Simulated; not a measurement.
# GeH8OSi2: trial inputs and their diagnosis

3 inputs were typed for GeH8OSi2. Each is run as it stands; the log then has to tell whether the result can be used.

The runs use an electronic-structure code, Gaussian basis; the settings change from run to run.

### 1 The molecule

The geometry comes from an earlier relaxation with PBE0-D4 in a triple-zeta def2 set; it is a stationary point, not always the lowest conformer.

SMILES `[OH][GeH]([SiH3])[SiH3]`, 12 atoms, charge 0, spin multiplicity 1.

Atoms are counted from 1 here; the program's logs count them from 0.

Bond lengths: O1–Ge2 1.799 Å, O1–H5 0.960 Å, Ge2–Si3 2.382 Å, Ge2–Si4 2.393 Å, Ge2–H6 1.550 Å, Si3–H7 1.488 Å, Si3–H8 1.486 Å, Si3–H9 1.485 Å, Si4–H10 1.489 Å, Si4–H11 1.486 Å, Si4–H12 1.488 Å. Angles: Ge2–O1–H5 112.2°, O1–Ge2–Si3 104.2°, O1–Ge2–Si4 109.3°, O1–Ge2–H6 108.5°, Si3–Ge2–Si4 113.9°, Si3–Ge2–H6 111.2°, Si4–Ge2–H6 109.4°, Ge2–Si3–H7 108.5°, Ge2–Si3–H8 109.7°, Ge2–Si3–H9 110.8°, H7–Si3–H8 108.9°, H7–Si3–H9 109.2°, H8–Si3–H9 109.6°, Ge2–Si4–H10 110.0°, Ge2–Si4–H11 110.1°, Ge2–Si4–H12 110.0°, H10–Si4–H11 108.8°, H10–Si4–H12 108.8° and more.

### 2 Input 1

Input file in.yaml:

```yaml
crystal:
  periodic: [false, false, false]
  atoms:
    - {symbol: O, position_ang: [-3.561770, 3.049423, -0.696779]}
    - {symbol: Ge, position_ang: [-0.064879, 1.559438, -0.057267]}
    - {symbol: Si, position_ang: [-0.685740, -1.896261, 4.412148]}
    - {symbol: Si, position_ang: [1.766491, -0.793236, -4.201656]}
    - {symbol: H, position_ang: [-3.488419, 4.391213, -1.884946]}
    - {symbol: H, position_ang: [2.002285, 3.896708, 0.990118]}
    - {symbol: H, position_ang: [2.201702, -2.691878, 5.091345]}
    - {symbol: H, position_ang: [-3.173910, -4.166799, 2.992830]}
    - {symbol: H, position_ang: [-1.968628, -0.149038, 7.028880]}
    - {symbol: H, position_ang: [1.671248, 1.237849, -6.665103]}
    - {symbol: H, position_ang: [-0.077990, -3.146268, -5.086166]}
    - {symbol: H, position_ang: [5.000353, -1.630741, -3.528283]}
basis:
  gaussian: {orbitals: cc-pVTZ, fitting: {mean_field: cc-pVTZ-jkfit}, nuclear_model: gaussian}
magnetization: {spin_polarized: true, initial_magnetization: 2}
hamiltonian: {xc: {name: PBE0-DH}}
output: {forces: true}
```

Launch:

```sh
> dft run in.yaml --threads 4 --pin off --events-out ev --progress --plain --max-ram 10444MiB
```

Output:

```text
Functional definition: PBE0-DH
  name "PBE0-DH"
  cite "Brémond & Adamo, J. Chem. Phys. 135, 024106 (2011) doi:10.1063/1.3604569"
  cite "Perdew, Burke & Ernzerhof, Phys. Rev. Lett. 77, 3865 (1996) doi:10.1103/PhysRevLett.77.3865"
  parameter a = 1/2
  parameter c = 1/8
  exchange = (1 - a)*pbe_x + a*exact_x
  correlation = (1 - c)*pbe_c + c*(mp2_os + mp2_ss)
768 factors; integrals over basis functions are off by at most 8.0e-1 eV
mean field evaluation 1: about -74359.3612 eV, gradient 5.5e1 eV
mean field evaluation 2: about -74359.3608 eV, gradient 5.5e1 eV
mean field evaluation 4: about -74384.3645 eV, gradient 1.6e1 eV
mean field evaluation 8: about -74389.6389 eV, gradient 2.1e1 eV
mean field evaluation 16: about -74397.3951 eV, gradient 9.4e-2 eV
mean field evaluation 32: about -74397.4656 eV, gradient 1.6e-2 eV
mean field evaluation 64: about -74397.0942 eV, gradient 1.9e-1 eV
mean field evaluation 96: about -74394.6654 eV, gradient 1.2e1 eV
mean field evaluation 128: about -74397.4615 eV, gradient 1.9e-1 eV
mean field evaluation 160: about -74397.4657 eV, gradient 1.5e-2 eV
mean field evaluation 192: about -74396.9692 eV, gradient 3.2e0 eV
Error: SIGTERM received: run cancelled behind 209 evaluations of the mean field
```

Wall time 91 s (4 threads of Intel Xeon at 2.60GHz, shared host).

**Diagnosis.** The run hit its time limit. The geometry is stretched to more than twice its size. The shortest distance is 1.79 Å (O1–H5), against 0.96 Å in the relaxed molecule. It also asks for charge 0 and multiplicity 3, another species or state than the molecule above. Its coordinates are also moved off the relaxed structure. Fix: use the relaxed coordinates, and set charge and spin to those of the species named.

### 3 Input 2

Input file in.yaml:

```yaml
crystal:
  periodic: [false, false, false]
  atoms:
    - {symbol: O, position_ang: [-1.610046, 1.473712, -0.294662]}
    - {symbol: Ge, position_ang: [0.056518, 0.644384, 0.313990]}
    - {symbol: Si, position_ang: [-0.387436, -0.806657, 1.878058]}
    - {symbol: Si, position_ang: [0.946543, -0.368671, -1.701527]}
    - {symbol: H, position_ang: [-1.631537, 1.991751, -0.843833]}
    - {symbol: H, position_ang: [0.864402, 1.876745, 0.543070]}
    - {symbol: H, position_ang: [0.779300, -1.433156, 2.256639]}
    - {symbol: H, position_ang: [-1.281133, -1.756601, 1.482807]}
    - {symbol: H, position_ang: [-0.896087, 0.090017, 3.339375]}
    - {symbol: H, position_ang: [0.780207, 0.797299, -3.061213]}
    - {symbol: H, position_ang: [0.209237, -1.574733, -2.335676]}
    - {symbol: H, position_ang: [2.251972, -0.685305, -1.442288]}
basis:
  gaussian: {orbitals: 6-31G}
hamiltonian: {xc: {name: wB97X-V}, pseudopotentials: {relativity: scalar}}
relax: {f_tol: 0.0001, max_steps: 3}
```

Launched as before.

Output:

```text
Functional definition: wB97X-V
  name "wB97X-V"
  cite "Mardirossian & Head-Gordon, Phys. Chem. Chem. Phys. 16, 9904 (2014) doi:10.1039/C3CP54374A"
  cite "Becke, J. Chem. Phys. 107, 8554 (1997) doi:10.1063/1.475007"
  cite "Vydrov & Van Voorhis, J. Chem. Phys. 133, 244103 (2010) doi:10.1063/1.3521275"
  parameter omega = 0.3/bohr
  parameter cx = 0.167
  parameter cx1 = 0.603
  parameter cx2 = 1.194
  parameter css0 = 0.556
  parameter css1 = -0.257
  parameter cos0 = 1.219
  parameter cos1 = -1.850
  parameter b = 6.0
  parameter c = 0.01
  exchange = spin_sum(e_x_unif_sr(omega)*poly(b97_u_x, 1 - cx, cx1, cx2)) + cx*exact_x_sr(omega) + exact_x_lr(omega)
  correlation = spin_sum(e_c_pw_same_spin*poly(b97_u_same, css0, css1))
      + integral(e_c_pw_opposite_spin*poly(b97_u_opposite, cos0, cos1)) + vv10(b, c)
951 factors; integrals over basis functions are off by at most 1.7e-4 eV
386 factors; integrals over basis functions are off by at most 4.5e-7 eV
mean field evaluation 1: about -74923.7016 eV, gradient 5.0e1 eV
mean field evaluation 2: about -74921.3029 eV, gradient 6.4e1 eV
mean field evaluation 4: about -74928.6572 eV, gradient 4.1e-1 eV
mean field evaluation 8: about -74928.6803 eV, gradient 5.3e-2 eV
mean field evaluation 16: about -74928.6803 eV, gradient 4.3e-5 eV
mean field -74928.68030998 eV, -2753.5782129081 hartree, gradient 4.3e-5 eV, S^2 0.000000; 0 other end points of the search recorded, 0 dependent functions left out
the calculation of the forces begins
reference -74928.68030762 eV, -2753.5782128215 hartree; 38, 38 occupied and 42, 42 virtual orbitals, 951 factors
relax step   1: F+E_penalty+E_count = -74928.68030998 eV  Δ(F+E_penalty+E_count) = +0.000e0 eV  max|allowed force component| = 1.903e1 eV/Å  Δτ_max = 0.0000 Å  (28 SCF iters, accepted)
these checks for a lower state are left out or cut short: starts, cluster_reference, orbital_swaps, neighbouring_geometries, increment
951 factors; integrals over basis functions are off by at most 1.7e-4 eV
386 factors; integrals over basis functions are off by at most 4.7e-7 eV
mean field -74932.83300005 eV, -2753.7308214535 hartree, gradient 1.3e-5 eV, S^2 0.000000; 0 other end points of the search recorded, 0 dependent functions left out
the calculation of the forces begins
reference -74932.83299769 eV, -2753.7308213666 hartree; 38, 38 occupied and 42, 42 virtual orbitals, 951 factors
relax step   2: F+E_penalty+E_count = -74932.83300005 eV  Δ(F+E_penalty+E_count) = -4.153e0 eV  max|allowed force component| = 1.134e0 eV/Å  Δτ_max = 0.1947 Å  (36 SCF iters, accepted)
these checks for a lower state are left out or cut short: starts, cluster_reference, orbital_swaps, neighbouring_geometries, increment
951 factors; integrals over basis functions are off by at most 1.8e-4 eV
386 factors; integrals over basis functions are off by at most 4.5e-7 eV
mean field -74932.96764419 eV, -2753.7357695341 hartree, gradient 1.5e-5 eV, S^2 0.000000; 0 other end points of the search recorded, 0 dependent functions left out
the calculation of the forces begins
reference -74932.96764183 eV, -2753.7357694475 hartree; 38, 38 occupied and 42, 42 virtual orbitals, 951 factors
relax step   3: F+E_penalty+E_count = -74932.96764419 eV  Δ(F+E_penalty+E_count) = -1.346e-1 eV  max|allowed force component| = 5.768e-1 eV/Å  Δτ_max = 0.1888 Å  (31 SCF iters, accepted)
Error: geometry relaxation did not converge after 3 steps: max|allowed force component| = 5.77e-1 eV/Å (threshold 1.0e-4). Raise `relax.max_steps` over both its present limit and 3, loosen `relax.f_tol`, or start from a geometry closer to equilibrium. Where this run's directory can be resumed (`checkpoint.write`), a resume goes on for up to `relax.max_steps` more
```

It took 14 s on 4 threads of Intel Xeon at 2.60GHz, shared host.

Diagnosis: The run did not converge. The relaxation is allowed too few steps for its threshold. The start was also shaken off the relaxed geometry, so there is far to go. To mend it, raise relax.max_steps.

### 4 Input 3

Input file in.yaml:

```yaml
crystal:
  periodic: [false, false, false]
  atoms:
    - {symbol: O, position_ang: [-1.624463, 1.395423, -0.204011]}
    - {symbol: Ge, position_ang: [0.003233, 0.714583, 0.146803]}
    - {symbol: Si, position_ang: [-0.368119, -0.790432, 1.954952]}
    - {symbol: Si, position_ang: [0.865820, -0.332731, -1.823893]}
    - {symbol: H, position_ang: [-1.592401, 2.090046, -0.865655]}
    - {symbol: H, position_ang: [0.942310, 1.873927, 0.567754]}
    - {symbol: H, position_ang: [0.932052, -1.408244, 2.330864]}
    - {symbol: H, position_ang: [-1.306022, -1.861223, 1.530093]}
    - {symbol: H, position_ang: [-0.927194, -0.074015, 3.130045]}
    - {symbol: H, position_ang: [0.867370, 0.633804, -2.955972]}
    - {symbol: H, position_ang: [0.024503, -1.501428, -2.192038]}
    - {symbol: H, position_ang: [2.259913, -0.794513, -1.584942]}
basis:
  gaussian: {orbitals: STO-3G, nuclear_model: gaussian}
total_charge: 1
magnetization: {spin_polarized: true, initial_magnetization: 1}
hamiltonian: {xc: {name: HF}}
correlation: {method: ccsdt, electrons: outside_noble_gas}
multiplicity: 3
```

Launched as before.

Output:

```text
Error: YAML parse error: error: line 22 column 1: unknown field `multiplicity`, expected one of crystal, accuracy, basis, kpoints, hamiltonian, magnetization, projection, total_charge, correlation, batch, efield, external_charges, scf, relax, neb, saddle, md, ramp, phonons, dielectric, real_time, elastic, magnetic_configurations, gw, evaluate, workflow, output, checkpoint, execution
  --> <input>:22:1
   |
20 | hamiltonian: {xc: {name: HF}}
21 | correlation: {method: ccsdt, electrons: outside_noble_gas}
22 | multiplicity: 3
   | ^ unknown field `multiplicity`, expected one of crystal, accuracy, basis, kpoints, hamiltonian, magnetization, projection, total_charge, correlation, batch, efield, external_charges, scf, relax, neb, saddle, md, ramp, phonons, dielectric, real_time, elastic, magnetic_configurations, gw, evaluate, workflow, output, checkpoint, execution
```

Wall time 0.05 s (4 threads of Intel Xeon at 2.60GHz, shared host).

What is wrong: The program refused the input. The input holds a key that doesn't belong there. Cure: remove the key, or spell it as the input reference has it, and set charge and spin to those of the species named.

### 5 Summary

```
input            level          ended                                                      cause    time
    1  PBE0-DH/cc-pVTZ        timeout      the geometry is stretched to more than twice its size    91 s
    2    wB97X-V/6-31G  not converged  the relaxation is allowed too few steps for its threshold    14 s
    3     CCSDT/STO-3G        refused            the input holds a key that doesn't belong there  0.05 s
```

In words: 1 timeout, 1 not converged, 1 refused. A refusal costs next to no computing time.
